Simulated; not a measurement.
# Ti: a two-dimensional strain map

This session takes Ti and sets out to strain the cell in the xy plane and along z independently.

Program: an electronic-structure code. Level of theory: DFT PBEsol, scalar-relativistic, plane waves, PAW. These are calculated values, not measurements.

## 1. The system as given

The structure is cubic, space group Fm-3m (No. 225). Conventional cell: a = 4.060 Å, b = 4.060 Å, c = 4.060 Å, α = 90.00°, β = 90.00°, γ = 90.00°. Ti (site symmetry m-3m) has 12 Ti at 2.87 Å as nearest neighbours.

Structure file:

```
CELL_PARAMETERS angstrom
0.00000 2.03000 2.03000
2.03000 0.00000 2.03000
2.03000 2.03000 0.00000
ATOMIC_POSITIONS crystal
Ti 0.00000 0.00000 0.00000
```

The cell is taken as given, not relaxed at this level.

## 2. The reference cell

The reference gives a free energy of -2473.8498 eV, pressure -0.28 GPa, largest force 0.000 eV/Å and gap on the mesh none (metal). It was computed beforehand with the settings of the runs below.

## 3. Setting up a two-dimensional strain map

The cell is strained by p along both x and y and by q along z, with fractional coordinates fixed.

## 4. At p = -0.080, q = -0.080

Input file input.yaml:

```yaml
crystal:
  lattice:
    - [0.0, 1.8676, 1.8676]
    - [1.8676, 0.0, 1.8676]
    - [1.8676, 1.8676, 0.0]
  atoms:
    - { symbol: Ti, position: [0.0, 0.0, 0.0] }
basis:
  ecutwfc: 420
kpoints:
  mp_grid: { grid: [20, 20, 20] }
hamiltonian:
  xc: pbesol
scf:
  occupations: { method: gaussian, width: 0.15 }
output:
  forces: true
  stress: true
  eigenvalues: true
```

The program printed, cut to the lines that bear on the results:

```text
Warning: RAYON_NUM_THREADS=1 ignored (pool sized by the plan → 1); use --threads N
[...]
Pseudopotentials: kind: paw
Pseudopotential: Ti, paw, valence charge 12, recommended cutoff 420 eV (normal), Ti.paw
Functional definition: PBEsol
[...]
Crystal: 1 atoms, lattice volume = 13.028 Å³
Basis set: ecut = 420 eV, 259 PW (Γ), exchange–correlation on 36×36×36 points (8 copies of the dense FFT grid, shifted against one another)
Bands: 10, of which v1, the nominal top of the filled ones, is band 6 counted from 1 (5 counted from 0)
Symmetry: 48 space group operations
Space group: Fm-3m (ITA 225), of the structure as read, at distance tolerance 2.4e-5 Å
k-points: 256 of 8000
[...]
SCF iter   1: F=—  HF=-2473.446308 eV  |F-HF|=—  |Δ(HF+E_count)|=         —  Δρ=9.59e-3  dr2=9.20e-3  ethr=1.77e-3  ⟨swp⟩=4.3  Hψ=12821  notcnv=0
[...]
SCF iter   6: F=-2473.442957 eV  HF=-2473.442957 eV  |F-HF|=2.73e-12  |Δ(HF+E_count)|=   1.21e-9  Δρ=3.16e-7  dr2=3.65e-12  ethr=1.39e-11  ⟨swp⟩=1.1  Hψ=7758  notcnv=0
[...]
SCF converged after 6 iterations
Free energy (F): -2473.442957 eV
[...]
E sigma→0 (E₀):  -2473.436372 eV
Entropy (-TS):   -0.013171 eV (-13.171 meV/atom)
Fermi energy:    18.287572 eV
[...]
--- Forces (eV/Å), atoms counted from 1 ---
  atom   1  Ti     0.00000000     0.00000000     0.00000000
[...]
--- Stress (GPa, compression-positive) ---
       42.406750       0.000000       0.000000
        0.000000      42.406750      -0.000000
        0.000000      -0.000000      42.406750
  P = ⅓ Tr σ = 42.4067 GPa (424.067 kbar)
--- Band table (eV; the first three rows and the last of 256) ---
  k-point 0: bands = ["-37.7864", "-13.2122", "-13.2122", "-13.2122", "11.7952", "19.2689", "19.2689", "19.2689", "21.6755", "21.6755"]
[...]
```

It took 2.4 s on 1 thread of an Arm CPU, shared host; peak memory 0.3 GiB.

## 5. At p = -0.080, q = 0.000

input.yaml: that of step 4 with these lines changed.

```diff
@@ -2,4 +2,4 @@
   lattice:
-    - [0.0, 1.8676, 1.8676]
-    - [1.8676, 0.0, 1.8676]
+    - [0.0, 1.8676, 2.03]
+    - [1.8676, 0.0, 2.03]
     - [1.8676, 1.8676, 0.0]
```

The program printed, cut to the lines that bear on the results:

```text
[...]
SCF converged after 6 iterations
Free energy (F): -2473.671250 eV
[...]
E sigma→0 (E₀):  -2473.662801 eV
Entropy (-TS):   -0.016898 eV (-16.898 meV/atom)
Fermi energy:    16.628138 eV
[...]
--- Forces (eV/Å), atoms counted from 1 ---
  atom   1  Ti    -0.00000000     0.00000000    -0.00000000
[...]
--- Stress (GPa, compression-positive) ---
       25.044477       0.000000       0.000000
        0.000000      25.044477       0.000000
        0.000000      -0.000000      23.227041
  P = ⅓ Tr σ = 24.4387 GPa (244.387 kbar)
--- Band table (eV; the first three rows and the last of 641) ---
  k-point 0: bands = ["-39.4820", "-15.1389", "-15.1051", "-15.1051", "10.2295", "17.0817", "17.9577", "17.9577", "19.1965", "20.2698"]
[...]
```

Run time: 6 s. Hardware: 1 thread of an Arm CPU, shared host; peak memory 0.37 GiB.

## 6. p = -0.080, q = 0.080

input.yaml: that of step 5 with these lines changed.

```diff
@@ -2,4 +2,4 @@
   lattice:
-    - [0.0, 1.8676, 2.03]
-    - [1.8676, 0.0, 2.03]
+    - [0.0, 1.8676, 2.1924]
+    - [1.8676, 0.0, 2.1924]
     - [1.8676, 1.8676, 0.0]
```

The program printed, cut to the lines that bear on the results:

```text
Warning: RAYON_NUM_THREADS=1 ignored (pool sized by the plan → 1); use --threads N
[...]
Pseudopotentials: kind: paw
Pseudopotential: Ti, paw, valence charge 12, recommended cutoff 420 eV (normal), Ti.paw
Functional definition: PBEsol
[...]
Crystal: 1 atoms, lattice volume = 15.294 Å³
Basis set: ecut = 420 eV, 299 PW (Γ), exchange–correlation on 40×40×36 points (8 copies of the dense FFT grid, shifted against one another)
Bands: 10, of which v1, the nominal top of the filled ones, is band 6 counted from 1 (5 counted from 0)
Symmetry: 16 space group operations
Space group: I4/mmm (ITA 139), of the structure as read, at distance tolerance 2.5e-5 Å
k-points: 641 of 8000
[...]
SCF iter   1: F=—  HF=-2473.783563 eV  |F-HF|=—  |Δ(HF+E_count)|=         —  Δρ=7.45e-3  dr2=5.78e-3  ethr=1.77e-3  ⟨swp⟩=4.4  Hψ=32926  notcnv=0
[...]
SCF iter   6: F=-2473.781467 eV  HF=-2473.781467 eV  |F-HF|=8.64e-12  |Δ(HF+E_count)|=   2.91e-9  Δρ=9.10e-7  dr2=5.42e-11  ethr=8.55e-11  ⟨swp⟩=2.0  Hψ=18912  notcnv=0
[...]
SCF converged after 6 iterations
Free energy (F): -2473.781467 eV
[...]
E sigma→0 (E₀):  -2473.771156 eV
Entropy (-TS):   -0.020620 eV (-20.620 meV/atom)
Fermi energy:    15.160565 eV
[...]
--- Forces (eV/Å), atoms counted from 1 ---
  atom   1  Ti     0.00000000     0.00000000     0.00000000
[...]
--- Stress (GPa, compression-positive) ---
       12.107510       0.000000       0.000000
        0.000000      12.107510       0.000000
        0.000000       0.000000       8.255005
  P = ⅓ Tr σ = 10.8233 GPa (108.233 kbar)
--- Band table (eV; the first three rows and the last of 641) ---
  k-point 0: bands = ["-40.9968", "-16.8191", "-16.7451", "-16.7451", "8.9409", "15.2343", "16.8455", "16.8455", "17.0192", "18.9489"]
[...]
```

It took 6.1 s on 1 thread of an Arm CPU, shared host; peak memory 0.38 GiB.

## 7. Point p = 0.000, q = -0.080

input.yaml: that of step 6 with these lines changed.

```diff
@@ -2,5 +2,5 @@
   lattice:
-    - [0.0, 1.8676, 2.1924]
-    - [1.8676, 0.0, 2.1924]
-    - [1.8676, 1.8676, 0.0]
+    - [0.0, 2.03, 1.8676]
+    - [2.03, 0.0, 1.8676]
+    - [2.03, 2.03, 0.0]
   atoms:
```

The program printed, cut to the lines that bear on the results:

```text
[...]
SCF converged after 6 iterations
Free energy (F): -2473.802067 eV
[...]
E sigma→0 (E₀):  -2473.792866 eV
Entropy (-TS):   -0.018402 eV (-18.402 meV/atom)
Fermi energy:    15.122863 eV
[...]
--- Forces (eV/Å), atoms counted from 1 ---
  atom   1  Ti     0.00000000     0.00000000     0.00000000
[...]
--- Stress (GPa, compression-positive) ---
        9.645790       0.000000       0.000000
        0.000000       9.645790       0.000000
        0.000000       0.000000      12.206663
  P = ⅓ Tr σ = 10.4994 GPa (104.994 kbar)
--- Band table (eV; the first three rows and the last of 641) ---
  k-point 0: bands = ["-41.0942", "-16.8981", "-16.8981", "-16.8852", "8.8287", "15.8907", "15.8907", "16.5941", "17.5507", "18.3734"]
[...]
```

Run time: 6.2 s. Hardware: 1 thread of an Arm CPU, shared host; peak memory 0.38 GiB.

## 8. p = 0.000, q = 0.080

input.yaml: that of step 7 with these lines changed.

```diff
@@ -2,4 +2,4 @@
   lattice:
-    - [0.0, 2.03, 1.8676]
-    - [2.03, 0.0, 1.8676]
+    - [0.0, 2.03, 2.1924]
+    - [2.03, 0.0, 2.1924]
     - [2.03, 2.03, 0.0]
```

The program printed, cut to the lines that bear on the results:

```text
Warning: RAYON_NUM_THREADS=1 ignored (pool sized by the plan → 1); use --threads N
[...]
Pseudopotentials: kind: paw
Pseudopotential: Ti, paw, valence charge 12, recommended cutoff 420 eV (normal), Ti.paw
Functional definition: PBEsol
[...]
Crystal: 1 atoms, lattice volume = 18.069 Å³
Basis set: ecut = 420 eV, 347 PW (Γ), exchange–correlation on 40×40×40 points (8 copies of the dense FFT grid, shifted against one another)
Bands: 10, of which v1, the nominal top of the filled ones, is band 6 counted from 1 (5 counted from 0)
Symmetry: 16 space group operations
Space group: I4/mmm (ITA 139), of the structure as read, at distance tolerance 2.6e-5 Å
k-points: 641 of 8000
[...]
SCF iter   1: F=—  HF=-2473.808796 eV  |F-HF|=—  |Δ(HF+E_count)|=         —  Δρ=6.97e-3  dr2=7.23e-3  ethr=1.77e-3  ⟨swp⟩=4.4  Hψ=33213  notcnv=0
[...]
SCF iter   6: F=-2473.806316 eV  HF=-2473.806316 eV  |F-HF|=1.68e-11  |Δ(HF+E_count)|=   2.52e-9  Δρ=7.58e-7  dr2=4.29e-11  ethr=9.89e-11  ⟨swp⟩=2.0  Hψ=19999  notcnv=0
[...]
SCF converged after 6 iterations
Free energy (F): -2473.806316 eV
[...]
E sigma→0 (E₀):  -2473.795106 eV
Entropy (-TS):   -0.022419 eV (-22.419 meV/atom)
Fermi energy:    12.505344 eV
[...]
--- Forces (eV/Å), atoms counted from 1 ---
  atom   1  Ti    -0.00000000    -0.00000000    -0.00000000
[...]
--- Stress (GPa, compression-positive) ---
       -7.177496       0.000000       0.000000
        0.000000      -7.177496       0.000000
        0.000000       0.000000      -9.569650
  P = ⅓ Tr σ = -7.9749 GPa (-79.749 kbar)
--- Band table (eV; the first three rows and the last of 641) ---
  k-point 0: bands = ["-43.9865", "-20.0061", "-19.9890", "-19.9890", "6.5393", "12.9914", "13.6059", "13.6059", "14.5357", "15.2431"]
[...]
```

It took 7.4 s on 1 thread of an Arm CPU, shared host; peak memory 0.4 GiB.

## 9. At p = 0.080, q = -0.080

input.yaml: that of step 8 with these lines changed.

```diff
@@ -2,5 +2,5 @@
   lattice:
-    - [0.0, 2.03, 2.1924]
-    - [2.03, 0.0, 2.1924]
-    - [2.03, 2.03, 0.0]
+    - [0.0, 2.1924, 1.8676]
+    - [2.1924, 0.0, 1.8676]
+    - [2.1924, 2.1924, 0.0]
   atoms:
```

The program printed, cut to the lines that bear on the results:

```text
Warning: RAYON_NUM_THREADS=1 ignored (pool sized by the plan → 1); use --threads N
[...]
Pseudopotentials: kind: paw
Pseudopotential: Ti, paw, valence charge 12, recommended cutoff 420 eV (normal), Ti.paw
Functional definition: PBEsol
[...]
Crystal: 1 atoms, lattice volume = 17.954 Å³
Basis set: ecut = 420 eV, 355 PW (Γ), exchange–correlation on 40×40×48 points (8 copies of the dense FFT grid, shifted against one another)
Bands: 10, of which v1, the nominal top of the filled ones, is band 6 counted from 1 (5 counted from 0)
Symmetry: 16 space group operations
Space group: I4/mmm (ITA 139), of the structure as read, at distance tolerance 2.6e-5 Å
k-points: 641 of 8000
[...]
SCF iter   1: F=—  HF=-2473.795663 eV  |F-HF|=—  |Δ(HF+E_count)|=         —  Δρ=6.38e-3  dr2=5.65e-3  ethr=1.77e-3  ⟨swp⟩=4.4  Hψ=33390  notcnv=0
[...]
SCF iter   6: F=-2473.793624 eV  HF=-2473.793624 eV  |F-HF|=2.50e-11  |Δ(HF+E_count)|=  9.43e-10  Δρ=7.13e-7  dr2=3.00e-11  ethr=4.45e-11  ⟨swp⟩=1.5  Hψ=19043  notcnv=0
[...]
SCF converged after 6 iterations
Free energy (F): -2473.793624 eV
[...]
E sigma→0 (E₀):  -2473.780693 eV
Entropy (-TS):   -0.025861 eV (-25.861 meV/atom)
Fermi energy:    12.568466 eV
[...]
--- Forces (eV/Å), atoms counted from 1 ---
  atom   1  Ti    -0.00000000     0.00000000     0.00000000
[...]
--- Stress (GPa, compression-positive) ---
       -8.586310      -0.000000       0.000000
       -0.000000      -8.586310       0.000000
        0.000000       0.000000      -5.344701
  P = ⅓ Tr σ = -7.5058 GPa (-75.058 kbar)
--- Band table (eV; the first three rows and the last of 641) ---
  k-point 0: bands = ["-43.8715", "-19.8770", "-19.8770", "-19.8632", "6.6233", "13.2456", "13.2456", "14.2883", "14.3006", "15.4560"]
[...]
```

Run time: 7 s. Hardware: 1 thread of an Arm CPU, shared host; peak memory 0.4 GiB.

## 10. At p = 0.080, q = 0.000

input.yaml: that of step 9 with these lines changed.

```diff
@@ -2,4 +2,4 @@
   lattice:
-    - [0.0, 2.1924, 1.8676]
-    - [2.1924, 0.0, 1.8676]
+    - [0.0, 2.1924, 2.03]
+    - [2.1924, 0.0, 2.03]
     - [2.1924, 2.1924, 0.0]
```

The program printed, cut to the lines that bear on the results:

```text
Warning: RAYON_NUM_THREADS=1 ignored (pool sized by the plan → 1); use --threads N
[...]
Pseudopotentials: kind: paw
Pseudopotential: Ti, paw, valence charge 12, recommended cutoff 420 eV (normal), Ti.paw
Functional definition: PBEsol
[...]
Crystal: 1 atoms, lattice volume = 19.515 Å³
Basis set: ecut = 420 eV, 371 PW (Γ), exchange–correlation on 40×40×48 points (8 copies of the dense FFT grid, shifted against one another)
Bands: 10, of which v1, the nominal top of the filled ones, is band 6 counted from 1 (5 counted from 0)
Symmetry: 16 space group operations
Space group: I4/mmm (ITA 139), of the structure as read, at distance tolerance 2.7e-5 Å
k-points: 641 of 8000
[...]
SCF iter   1: F=—  HF=-2473.710796 eV  |F-HF|=—  |Δ(HF+E_count)|=         —  Δρ=7.67e-3  dr2=1.04e-2  ethr=1.77e-3  ⟨swp⟩=4.4  Hψ=33474  notcnv=0
[...]
SCF iter   6: F=-2473.707392 eV  HF=-2473.707392 eV  |F-HF|=7.73e-12  |Δ(HF+E_count)|=  9.65e-10  Δρ=5.46e-7  dr2=1.81e-11  ethr=8.41e-11  ⟨swp⟩=1.9  Hψ=19934  notcnv=0
[...]
SCF converged after 6 iterations
Free energy (F): -2473.707392 eV
[...]
E sigma→0 (E₀):  -2473.695276 eV
Entropy (-TS):   -0.024233 eV (-24.233 meV/atom)
Fermi energy:    11.382442 eV
[...]
--- Forces (eV/Å), atoms counted from 1 ---
  atom   1  Ti     0.00000000     0.00000000     0.00000000
[...]
--- Stress (GPa, compression-positive) ---
      -14.365766       0.000000       0.000000
        0.000000     -14.365766      -0.000000
        0.000000       0.000000     -12.162688
  P = ⅓ Tr σ = -13.6314 GPa (-136.314 kbar)
--- Band table (eV; the first three rows and the last of 641) ---
  k-point 0: bands = ["-45.2609", "-21.3394", "-21.3394", "-21.3287", "5.5994", "12.0520", "12.0520", "12.5472", "13.2680", "13.8243"]
[...]
```

Wall time 7.9 s (1 thread of an Arm CPU, shared host); peak memory 0.4 GiB.

## 11. p = 0.080, q = 0.080

input.yaml: that of step 10 with these lines changed.

```diff
@@ -2,4 +2,4 @@
   lattice:
-    - [0.0, 2.1924, 2.03]
-    - [2.1924, 0.0, 2.03]
+    - [0.0, 2.1924, 2.1924]
+    - [2.1924, 0.0, 2.1924]
     - [2.1924, 2.1924, 0.0]
```

The program printed, cut to the lines that bear on the results:

```text
[...]
SCF converged after 6 iterations
Free energy (F): -2473.560823 eV
[...]
E sigma→0 (E₀):  -2473.548634 eV
Entropy (-TS):   -0.024378 eV (-24.378 meV/atom)
Fermi energy:    10.344389 eV
[...]
--- Forces (eV/Å), atoms counted from 1 ---
  atom   1  Ti    -0.00000000    -0.00000000     0.00000000
[...]
--- Stress (GPa, compression-positive) ---
      -17.661837      -0.000000       0.000000
        0.000000     -17.661837       0.000000
       -0.000000       0.000000     -17.661837
  P = ⅓ Tr σ = -17.6618 GPa (-176.618 kbar)
--- Band table (eV; the first three rows and the last of 256) ---
  k-point 0: bands = ["-46.4619", "-22.5876", "-22.5876", "-22.5876", "4.7484", "11.0839", "11.0839", "11.0839", "12.3219", "12.3219"]
[...]
```

Wall time 3.4 s (1 thread of an Arm CPU, shared host); peak memory 0.33 GiB.

## 12. At p = -0.080, q = -0.040

input.yaml: that of step 11 with these lines changed.

```diff
@@ -2,5 +2,5 @@
   lattice:
-    - [0.0, 2.1924, 2.1924]
-    - [2.1924, 0.0, 2.1924]
-    - [2.1924, 2.1924, 0.0]
+    - [0.0, 1.8676, 1.9488]
+    - [1.8676, 0.0, 1.9488]
+    - [1.8676, 1.8676, 0.0]
   atoms:
```

The program printed, cut to the lines that bear on the results:

```text
[...]
SCF converged after 6 iterations
Free energy (F): -2473.573995 eV
[...]
E sigma→0 (E₀):  -2473.566542 eV
Entropy (-TS):   -0.014906 eV (-14.906 meV/atom)
Fermi energy:    17.435800 eV
[...]
--- Forces (eV/Å), atoms counted from 1 ---
  atom   1  Ti    -0.00000000    -0.00000000     0.00000000
[...]
--- Stress (GPa, compression-positive) ---
       33.164439       0.000000       0.000000
        0.000000      33.164439      -0.000000
        0.000000      -0.000000      32.015634
  P = ⅓ Tr σ = 32.7815 GPa (327.815 kbar)
--- Band table (eV; the first three rows and the last of 641) ---
  k-point 0: bands = ["-38.6584", "-14.2096", "-14.1936", "-14.1936", "10.9732", "18.1276", "18.5825", "18.5825", "20.4000", "20.9627"]
[...]
```

Wall time 5.9 s (1 thread of an Arm CPU, shared host); peak memory 0.37 GiB.

## 13. Point p = -0.080, q = 0.040

input.yaml: that of step 12 with these lines changed.

```diff
@@ -2,4 +2,4 @@
   lattice:
-    - [0.0, 1.8676, 1.9488]
-    - [1.8676, 0.0, 1.9488]
+    - [0.0, 1.8676, 2.1112]
+    - [1.8676, 0.0, 2.1112]
     - [1.8676, 1.8676, 0.0]
```

The program printed, cut to the lines that bear on the results:

```text
Warning: RAYON_NUM_THREADS=1 ignored (pool sized by the plan → 1); use --threads N
[...]
Pseudopotentials: kind: paw
Pseudopotential: Ti, paw, valence charge 12, recommended cutoff 420 eV (normal), Ti.paw
Functional definition: PBEsol
[...]
Crystal: 1 atoms, lattice volume = 14.727 Å³
Basis set: ecut = 420 eV, 283 PW (Γ), exchange–correlation on 40×40×36 points (8 copies of the dense FFT grid, shifted against one another)
Bands: 10, of which v1, the nominal top of the filled ones, is band 6 counted from 1 (5 counted from 0)
Symmetry: 16 space group operations
Space group: I4/mmm (ITA 139), of the structure as read, at distance tolerance 2.5e-5 Å
k-points: 641 of 8000
[...]
SCF iter   1: F=—  HF=-2473.741418 eV  |F-HF|=—  |Δ(HF+E_count)|=         —  Δρ=7.25e-3  dr2=5.38e-3  ethr=1.77e-3  ⟨swp⟩=4.4  Hψ=32546  notcnv=0
[...]
SCF iter   6: F=-2473.739484 eV  HF=-2473.739484 eV  |F-HF|=1.36e-11  |Δ(HF+E_count)|=  8.83e-10  Δρ=7.51e-7  dr2=2.94e-11  ethr=8.65e-11  ⟨swp⟩=1.9  Hψ=19234  notcnv=0
[...]
SCF converged after 6 iterations
Free energy (F): -2473.739484 eV
[...]
E sigma→0 (E₀):  -2473.729912 eV
Entropy (-TS):   -0.019144 eV (-19.144 meV/atom)
Fermi energy:    15.866580 eV
[...]
--- Forces (eV/Å), atoms counted from 1 ---
  atom   1  Ti     0.00000000    -0.00000000     0.00000000
[...]
--- Stress (GPa, compression-positive) ---
       18.023913       0.000000       0.000000
        0.000000      18.023913       0.000000
        0.000000       0.000000      15.515591
  P = ⅓ Tr σ = 17.1878 GPa (171.878 kbar)
--- Band table (eV; the first three rows and the last of 641) ---
  k-point 0: bands = ["-40.2613", "-16.0072", "-15.9547", "-15.9547", "9.5548", "16.1195", "17.3817", "17.3817", "18.0691", "19.5972"]
[...]
```

Wall time 6.1 s (1 thread of an Arm CPU, shared host); peak memory 0.38 GiB.

## 14. At p = -0.040, q = -0.080

input.yaml: that of step 13 with these lines changed.

```diff
@@ -2,5 +2,5 @@
   lattice:
-    - [0.0, 1.8676, 2.1112]
-    - [1.8676, 0.0, 2.1112]
-    - [1.8676, 1.8676, 0.0]
+    - [0.0, 1.9488, 1.8676]
+    - [1.9488, 0.0, 1.8676]
+    - [1.9488, 1.9488, 0.0]
   atoms:
```

The program printed, cut to the lines that bear on the results:

```text
[...]
SCF converged after 6 iterations
Free energy (F): -2473.678917 eV
[...]
E sigma→0 (E₀):  -2473.671372 eV
Entropy (-TS):   -0.015091 eV (-15.091 meV/atom)
Fermi energy:    16.621266 eV
[...]
--- Forces (eV/Å), atoms counted from 1 ---
  atom   1  Ti     0.00000000    -0.00000000    -0.00000000
[...]
--- Stress (GPa, compression-positive) ---
       23.834346       0.000000       0.000000
        0.000000      23.834346       0.000000
        0.000000       0.000000      25.156788
  P = ⅓ Tr σ = 24.2752 GPa (242.752 kbar)
--- Band table (eV; the first three rows and the last of 641) ---
  k-point 0: bands = ["-39.5105", "-15.1557", "-15.1557", "-15.1461", "10.1970", "17.4727", "17.4727", "17.8801", "19.4878", "19.9790"]
[...]
```

It took 5.9 s on 1 thread of an Arm CPU, shared host; peak memory 0.37 GiB.

## 15. The scan collected

Energy above the undisturbed cell in meV/atom; points alike by symmetry are filled in, and a dash was not computed:

| p \ q | -0.080 | -0.040 | 0.000 | 0.040 | 0.080 |
| --- | --- | --- | --- | --- | --- |
| -0.080 | 406.8 | 275.8 | 178.5 | 110.3 | 68.3 |
| -0.040 | 170.8 | – | – | – | – |
| 0.000 | 47.7 | – | 0.0 | – | 43.4 |
| 0.040 | – | – | – | – | – |
| 0.080 | 56.1 | – | 142.4 | – | 288.9 |

Pressure in GPa:

```
 p \ q  -0.080  -0.040  0.000  0.040  0.080
-0.080    42.4    32.8   24.4   17.2   10.8
-0.040    24.3       –      –      –      –
 0.000    10.5       –   -0.3      –   -8.0
 0.040       –       –      –      –      –
 0.080    -7.5       –  -13.6      –  -17.7
```

## 16. Results

| quantity | value |
| --- | --- |
| highest point | 406.8 meV/atom at (p, q) = (-0.080, -0.080) |
| lowest point away from the origin | 43.4 meV/atom at (0.000, 0.080) |

No computed point lies below the origin. At |p| = |q| = 0.080, points where p and q have the same sign cost 347.9 meV/atom on average, those of opposite sign 62.2: stretching in the plane is cheaper with a contraction along z.
